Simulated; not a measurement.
# B in [He] 2s2 2p1: an all-electron calculation

Aim: the levels, the sizes of the orbitals and the parts of the energy of neutral boron.

The numbers are computed with a radial shooting solver on a logarithmic mesh, Libxc functionals (Dirac Kohn-Sham, PBE, spin-unpolarised, spherical densities, finite nucleus; open shells fill j = l - 1/2 first), except any that are marked as measured or tabulated.

## 1. The atom as given

- element: boron (Z = 5)
- charge: 0
- electrons: 5
- configuration: [He] 2s2 2p1
- nuclear rms radius: 2.406 fm

## 2. The calculation

Input:

```text
Z 5
configuration [He] 2s2 2p1
relativity Dirac
functional pbe,pbe
spin unpolarised
j_filling energy
nucleus finite rms 2.406 fm
c 137.035999084
```

**Question.** What will this run give?

**Answer**, as computed:

| quantity | value |
| --- | --- |
| total energy | -24.60328 hartree |
| exchange-correlation share of it | 15.44 % |
| −T/E | 0.9966 |
| highest occupied level | 2p1/2, -3.608 eV |
| most extended occupied level | 2p1/2, <r> = 2.30 bohr |
| radius at density 0.001 e/bohr³ | 3.90 bohr |
| maxima of the radial density | 2 |
| ionisation energy, NIST | 8.298 (exp.) eV |

2 principal shells are occupied and 2 maxima appear in the radial density. The top level binds by 3.608 eV, 43 % of the NIST ionisation energy of 8.298 eV; the potential of a semilocal functional falls off too fast, so its top eigenvalue is too shallow. Spin polarisation and multiplet splitting are left out.

**Sources of the measured values.**

From NIST: ionisation energy of B 8.29802 eV.

Time and hardware: the run behind this needed 0.04 s of wall time on one thread (processor not recorded).
